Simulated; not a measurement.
# BeBH (singlet): correlated methods under varied settings at distance B1–H3 = 2.635 Å, part 2 of 2

Gaussian basis; the settings change from run to run. The steps go on from the part before.

## (7) CCSD on UHF/aug-cc-pVDZ

Contents of in.yaml:

```yaml
crystal:
  periodic: [false, false, false]
  atoms:
    - {symbol: B, position_ang: [0.000000, -0.222533, 0.741913]}
    - {symbol: Be, position_ang: [0.000000, 0.059056, -1.153700]}
    - {symbol: H, position_ang: [0.000000, 1.858828, 2.357821]}
basis:
  gaussian: {orbitals: aug-cc-pVDZ}
magnetization: {spin_polarized: true, initial_magnetization: 0}
correlation: {method: ccsd, electrons: valence}
scf: {omitted_lower_state_checks: [cluster_reference]}
```

On the command line:

```
> dft run in.yaml --threads 1 --pin off --events-out ev --progress --plain --max-ram 2393MiB
```

Standard output:

```text
Functional definition: HF
  name "HF"
  cite "Fock, Z. Phys. 61, 126 (1930) doi:10.1007/BF01340294"
  parent pbe
  exchange = exact_x
  correlation = 0
these checks for a lower state are left out or cut short: cluster_reference
523 factors; integrals over basis functions are off by at most 7.8e-4 eV
mean field evaluation 1: about -1074.0420 eV, gradient 9.5e0 eV
mean field evaluation 2: about -1074.0460 eV, gradient 9.5e0 eV
mean field evaluation 4: about -1075.9046 eV, gradient 1.3e0 eV
mean field evaluation 8: about -1075.9684 eV, gradient 1.1e-2 eV
mean field evaluation 16: about -1076.2668 eV, gradient 1.9e0 eV
mean field evaluation 32: about -1077.5325 eV, gradient 7.7e0 eV
mean field evaluation 64: about -1078.2590 eV, gradient 3.0e-1 eV
mean field evaluation 96: about -1078.8147 eV, gradient 2.5e-6 eV
mean field evaluation 128: about -1078.4240 eV, gradient 2.5e0 eV
mean field evaluation 160: about -1078.2374 eV, gradient 2.8e-1 eV
mean field evaluation 192: about -1075.9638 eV, gradient 2.7e-1 eV
mean field -1078.81474627 eV, -39.6457106784 hartree, gradient 5.2e-6 eV, S^2 1.798578; 16 other end points of the search recorded, 0 dependent functions left out
1 core orbitals not correlated: weight in the atoms' cores, before any rotation towards them, 1.000 or more for the frozen orbitals, at most 0.000 for the correlated occupied ones
reference -1078.81474627 eV, -39.6457106784 hartree; 4, 4 occupied and 50, 50 virtual orbitals, 523 factors
second order -1.56202360 eV of doubles, -0.00000000 eV of singles
cycle   1  -1.96501207 eV  change   -4.0e-1 eV  update   7.3e-2
cycle   2  -2.21888819 eV  change   -2.5e-1 eV  update   4.6e-2
cycle   3  -2.31601300 eV  change   -9.7e-2 eV  update   3.0e-2
cycle   4  -2.36227835 eV  change   -4.6e-2 eV  update   1.8e-2
cycle   5  -2.39593652 eV  change   -3.4e-2 eV  update   1.4e-2
cycle   6  -2.42453880 eV  change   -2.9e-2 eV  update   1.1e-2
cycle   7  -2.45476215 eV  change   -3.0e-2 eV  update   7.3e-3
cycle   8  -2.46306397 eV  change   -8.3e-3 eV  update   5.2e-3
cycle   9  -2.47010970 eV  change   -7.0e-3 eV  update   3.9e-3
cycle  10  -2.47847093 eV  change   -8.4e-3 eV  update   2.5e-3
cycle  11  -2.47984991 eV  change   -1.4e-3 eV  update   1.7e-3
cycle  12  -2.48098657 eV  change   -1.1e-3 eV  update   1.1e-3
cycle  13  -2.48102484 eV  change   -3.8e-5 eV  update   6.9e-4
cycle  14  -2.48167155 eV  change   -6.5e-4 eV  update   4.8e-4
cycle  15  -2.48167286 eV  change   -1.3e-6 eV  update   3.4e-4
cycle  16  -2.48162605 eV  change    4.7e-5 eV  update   2.4e-4
cycle  17  -2.48171194 eV  change   -8.6e-5 eV  update   1.6e-4
cycle  18  -2.48175850 eV  change   -4.7e-5 eV  update   9.2e-5
cycle  19  -2.48176064 eV  change   -2.1e-6 eV  update   6.3e-5
cycle  20  -2.48172853 eV  change    3.2e-5 eV  update   4.9e-5
cycle  21  -2.48173163 eV  change   -3.1e-6 eV  update   3.7e-5
cycle  22  -2.48176295 eV  change   -3.1e-5 eV  update   2.8e-5
cycle  23  -2.48180496 eV  change   -4.2e-5 eV  update   1.8e-5
cycle  24  -2.48182421 eV  change   -1.9e-5 eV  update   1.0e-5
cycle  25  -2.48183032 eV  change   -6.1e-6 eV  update   6.7e-6
cycle  26  -2.48182963 eV  change    7.0e-7 eV  update   4.6e-6
cycle  27  -2.48182587 eV  change    3.8e-6 eV  update   3.5e-6
cycle  28  -2.48182081 eV  change    5.1e-6 eV  update   2.8e-6
cycle  29  -2.48181637 eV  change    4.4e-6 eV  update   2.1e-6
WARN: the results are in doubt because among natural orbitals full CI differs from the method by -0.148 eV
Total energy: -1081.29656264 eV, -39.7369157477 hartree
In doubt: among natural orbitals full CI differs from the method by -0.148 eV
Checks for a lower state left out: cluster_reference
```

Wall time 2.7 s (1 thread of AMD EPYC 7B13, shared host).

From the report: ⟨S²⟩ of the determinant 1.799 (pure singlet: 0.00); correlation -2.4818 eV; T1 0.077; largest double amplitude 0.06. The determinant of CCSD (⟨S²⟩ 1.80) is far from a pure spin state, so its energy mixes those of several spin states; that is harmless only where they are near-degenerate. The program marks this result as in doubt; its last lines say why.

## (8) MP2 on RHF/def2-SVP

Contents of in.yaml:

```yaml
crystal:
  periodic: [false, false, false]
  atoms:
    - {symbol: B, position_ang: [0.000000, -0.222533, 0.741913]}
    - {symbol: Be, position_ang: [0.000000, 0.059056, -1.153700]}
    - {symbol: H, position_ang: [0.000000, 1.858828, 2.357821]}
basis:
  gaussian: {orbitals: def2-SVP}
magnetization: {spin_polarized: false}
correlation: {method: mp2, electrons: all}
accuracy: high
```

Launched as before.

Standard output:

```text
Functional definition: HF
  name "HF"
  cite "Fock, Z. Phys. 61, 126 (1930) doi:10.1007/BF01340294"
  parent pbe
  exchange = exact_x
  correlation = 0
608 factors; integrals over basis functions are off by at most 2.4e-9 eV
mean field evaluation 1: about -1072.2371 eV, gradient 1.5e1 eV
mean field evaluation 2: about -1072.2377 eV, gradient 1.5e1 eV
mean field evaluation 4: about -1074.4888 eV, gradient 1.9e0 eV
mean field evaluation 8: about -1074.5588 eV, gradient 1.3e-1 eV
mean field evaluation 16: about -1061.1599 eV, gradient 1.6e1 eV
mean field evaluation 32: about -1072.4175 eV, gradient 1.1e-3 eV
mean field evaluation 64: about -1074.2022 eV, gradient 6.9e0 eV
mean field evaluation 96: about -1074.0796 eV, gradient 7.3e0 eV
mean field -1074.55938930 eV, -39.4893291942 hartree, gradient 5.7e-8 eV, S^2 0.000000; 7 other end points of the search recorded, 0 dependent functions left out; unrestricted orbitals would lower it
mean field evaluation 128: about -1077.0929 eV, gradient 2.8e0 eV
unrestricted determinant -1077.62453482 eV, -39.6019712146 hartree, S^2 1.8104
reference -1074.55938930 eV, -39.4893291942 hartree; 5, 5 occupied and 23, 23 virtual orbitals, 608 factors
second order -3.44382188 eV of doubles, -0.00000000 eV of singles
Total energy: -1078.00321117 eV, -39.6158873139 hartree
```

Run time: 0.36 s. Hardware: 1 thread of AMD EPYC 7B13, shared host.

## (9) MP2 on RHF/cc-pVDZ

Edit in.yaml of step 8 so:

```diff
@@ -7,5 +7,5 @@
 basis:
-  gaussian: {orbitals: def2-SVP}
+  gaussian: {orbitals: cc-pVDZ}
 magnetization: {spin_polarized: false}
-correlation: {method: mp2, electrons: all}
-accuracy: high
+correlation: {method: mp2, electrons: outside_noble_gas}
+scf: {lower_state_search: off}
```

Same command.

Standard output:

```text
Functional definition: HF
  name "HF"
  cite "Fock, Z. Phys. 61, 126 (1930) doi:10.1007/BF01340294"
  parent pbe
  exchange = exact_x
  correlation = 0
these checks for a lower state are left out or cut short: stability, starts, cluster_reference, orbital_swaps, neighbouring_geometries, increment
305 factors; integrals over basis functions are off by at most 1.0e-3 eV
mean field evaluation 1: about -1073.5623 eV, gradient 1.5e1 eV
mean field evaluation 2: about -1073.5687 eV, gradient 1.5e1 eV
mean field evaluation 4: about -1075.7870 eV, gradient 1.9e0 eV
mean field evaluation 8: about -1075.8518 eV, gradient 1.3e-1 eV
mean field -1075.85247929 eV, -39.5368493751 hartree, gradient 4.3e-6 eV, S^2 0.000000; 0 other end points of the search recorded, 0 dependent functions left out
2 core orbitals not correlated: weight in the atoms' cores, before any rotation towards them, 1.000 or more for the frozen orbitals, at most 0.000 for the correlated occupied ones
reference -1075.85247929 eV, -39.5368493751 hartree; 3, 3 occupied and 28, 28 virtual orbitals, 305 factors
second order -3.53991720 eV of doubles, -0.00000000 eV of singles
Total energy: -1079.39239650 eV, -39.6669389329 hartree
Checks for a lower state left out: stability, starts, cluster_reference, orbital_swaps, neighbouring_geometries, increment
```

Run time: 0.12 s. Hardware: 1 thread of AMD EPYC 7B13, shared host.

## (10) CCSD on RHF/6-31++G**

Edit in.yaml of step 9 so:

```diff
@@ -7,5 +7,6 @@
 basis:
-  gaussian: {orbitals: cc-pVDZ}
+  gaussian: {orbitals: "6-31++G**"}
 magnetization: {spin_polarized: false}
-correlation: {method: mp2, electrons: outside_noble_gas}
-scf: {lower_state_search: off}
+correlation: {method: ccsd, electrons: all}
+accuracy: high
+scf: {omitted_lower_state_checks: [cluster_reference]}
```

The command is unchanged.

Standard output:

```text
Functional definition: HF
  name "HF"
  cite "Fock, Z. Phys. 61, 126 (1930) doi:10.1007/BF01340294"
  parent pbe
  exchange = exact_x
  correlation = 0
these checks for a lower state are left out or cut short: cluster_reference
827 factors; integrals over basis functions are off by at most 3.1e-9 eV
mean field evaluation 1: about -1073.9175 eV, gradient 1.3e1 eV
mean field evaluation 2: about -1073.9184 eV, gradient 1.3e1 eV
mean field evaluation 4: about -1075.7557 eV, gradient 1.8e0 eV
mean field evaluation 8: about -1075.8145 eV, gradient 1.1e-1 eV
mean field evaluation 16: about -1075.8149 eV, gradient 2.6e-8 eV
mean field evaluation 32: about -1073.3585 eV, gradient 7.9e-3 eV
mean field evaluation 64: about -1070.3883 eV, gradient 1.8e1 eV
mean field -1075.81490283 eV, -39.5354684653 hartree, gradient 2.6e-8 eV, S^2 0.000000; 5 other end points of the search recorded, 0 dependent functions left out; unrestricted orbitals would lower it
reference -1075.81490283 eV, -39.5354684653 hartree; 5, 5 occupied and 39, 39 virtual orbitals, 827 factors
second order -3.67770047 eV of doubles, -0.00000000 eV of singles
cycle   1  -4.32823055 eV  change   -6.5e-1 eV  update   1.7e-1
cycle   2  -4.92881109 eV  change   -6.0e-1 eV  update   9.6e-2
cycle   3  -5.23724797 eV  change   -3.1e-1 eV  update   6.1e-2
cycle   4  -5.21990494 eV  change    1.7e-2 eV  update   2.1e-2
cycle   5  -5.25854781 eV  change   -3.9e-2 eV  update   1.5e-2
cycle   6  -5.26650922 eV  change   -8.0e-3 eV  update   9.5e-3
cycle   7  -5.25952788 eV  change    7.0e-3 eV  update   6.1e-3
cycle   8  -5.26785408 eV  change   -8.3e-3 eV  update   3.9e-3
cycle   9  -5.27326293 eV  change   -5.4e-3 eV  update   1.7e-3
cycle  10  -5.27139999 eV  change    1.9e-3 eV  update   7.7e-4
cycle  11  -5.27213444 eV  change   -7.3e-4 eV  update   3.8e-4
cycle  12  -5.27191359 eV  change    2.2e-4 eV  update   1.8e-4
cycle  13  -5.27204145 eV  change   -1.3e-4 eV  update   8.7e-5
cycle  14  -5.27204717 eV  change   -5.7e-6 eV  update   4.5e-5
cycle  15  -5.27201872 eV  change    2.8e-5 eV  update   2.1e-5
cycle  16  -5.27202173 eV  change   -3.0e-6 eV  update   1.2e-5
cycle  17  -5.27202584 eV  change   -4.1e-6 eV  update   6.6e-6
cycle  18  -5.27202607 eV  change   -2.3e-7 eV  update   3.1e-6
cycle  19  -5.27202865 eV  change   -2.6e-6 eV  update   1.6e-6
cycle  20  -5.27202868 eV  change   -2.6e-8 eV  update   7.9e-7
cycle  21  -5.27202857 eV  change    1.1e-7 eV  update   4.6e-7
cycle  22  -5.27202870 eV  change   -1.3e-7 eV  update   2.3e-7
cycle  23  -5.27202874 eV  change   -4.2e-8 eV  update   1.6e-7
cycle  24  -5.27202879 eV  change   -5.1e-8 eV  update   1.4e-7
cycle  25  -5.27202894 eV  change   -1.4e-7 eV  update   9.5e-8
cycle  26  -5.27202892 eV  change    2.0e-8 eV  update   1.0e-7
cycle  27  -5.27202976 eV  change   -8.4e-7 eV  update   5.0e-7
cycle  28  -5.27202998 eV  change   -2.1e-7 eV  update   2.4e-7
cycle  29  -5.27203024 eV  change   -2.6e-7 eV  update   1.4e-7
cycle  30  -5.27203029 eV  change   -5.6e-8 eV  update   6.4e-8
cycle  31  -5.27203033 eV  change   -3.3e-8 eV  update   3.8e-8
cycle  32  -5.27203035 eV  change   -2.4e-8 eV  update   2.1e-8
cycle  33  -5.27203037 eV  change   -2.3e-8 eV  update   1.2e-8
cycle  34  -5.27203038 eV  change   -9.4e-9 eV  update   7.2e-9
cycle  35  -5.27203040 eV  change   -1.2e-8 eV  update   4.1e-9
cycle  36  -5.27203040 eV  change   -2.7e-9 eV  update   2.1e-9
cycle  37  -5.27203040 eV  change  -8.7e-10 eV  update   1.1e-9
cycle  38  -5.27203040 eV  change  -2.8e-10 eV  update  5.7e-10
WARN: the results are in doubt because among natural orbitals full CI differs from the method by -0.104 eV
Total energy: -1081.08693322 eV, -39.7292120090 hartree
In doubt: among natural orbitals full CI differs from the method by -0.104 eV
Checks for a lower state left out: cluster_reference
```

It took 1.2 s on 1 thread of AMD EPYC 7B13, shared host.

From the report: correlation -5.2720 eV; T1 0.066; largest double amplitude 0.26. The program marks this result as in doubt; its last lines say why.

## (11) All runs side by side

Where basis and cores are those of an earlier FCI/cc-pVDZ run (-1081.5760 eV), and the records show the same count of frozen orbitals and kind of state, the miss against it is given; a blank cell means that this couldn't be shown. † marks a result that the program doubts.

| level | correlated | functions | energy (eV) | from FCI (meV) | time |
| --- | --- | --- | --- | --- | --- |
| HF/aug-cc-pVDZ |  | 55 | -1075.9684 |  | 0.15 s |
| CISD/pcseg-2 | all | 59 | -1080.5881 |  | 2.3 s |
| CCSDT(Q) on RHF/aug-cc-pVDZ | outside noble gas | 55 | -1081.7325 |  | 8.5 s |
| BCCD/cc-pVDZ (on PBE orbitals) † | all | 33 | -1081.0550 |  | 2.3 s |
| CCSD(T)/cc-pVDZ (on r2SCAN orbitals) † | valence | 33 | -1081.3357 |  | 12 s |
| CCSD on UHF/aug-cc-pVDZ † | valence | 55 | -1081.2966 |  | 2.7 s |
| MP2 on RHF/def2-SVP | all | 28 | -1078.0032 |  | 0.36 s |
| MP2 on RHF/cc-pVDZ | outside noble gas | 33 | -1079.3924 | 2183.6 | 0.12 s |
| CCSD on RHF/6-31++G** † | all | 44 | -1081.0869 |  | 1.2 s |

## (12) Outcome

This closing draws on all 2 parts.

| quantity | value |
| --- | --- |
| runs | 9 |
| quickest | MP2 on RHF/cc-pVDZ, 0.12 s |
| slowest | CCSD(T)/cc-pVDZ (on r2SCAN orbitals) †, 12 s |

**Reading.** Total energies in different bases, with other cores or another treatment of relativity can't be set against each other. CCSD(T)/cc-pVDZ (on r2SCAN orbitals) † took 96 times as long as MP2 on RHF/cc-pVDZ; the jobs differ in more than the method.
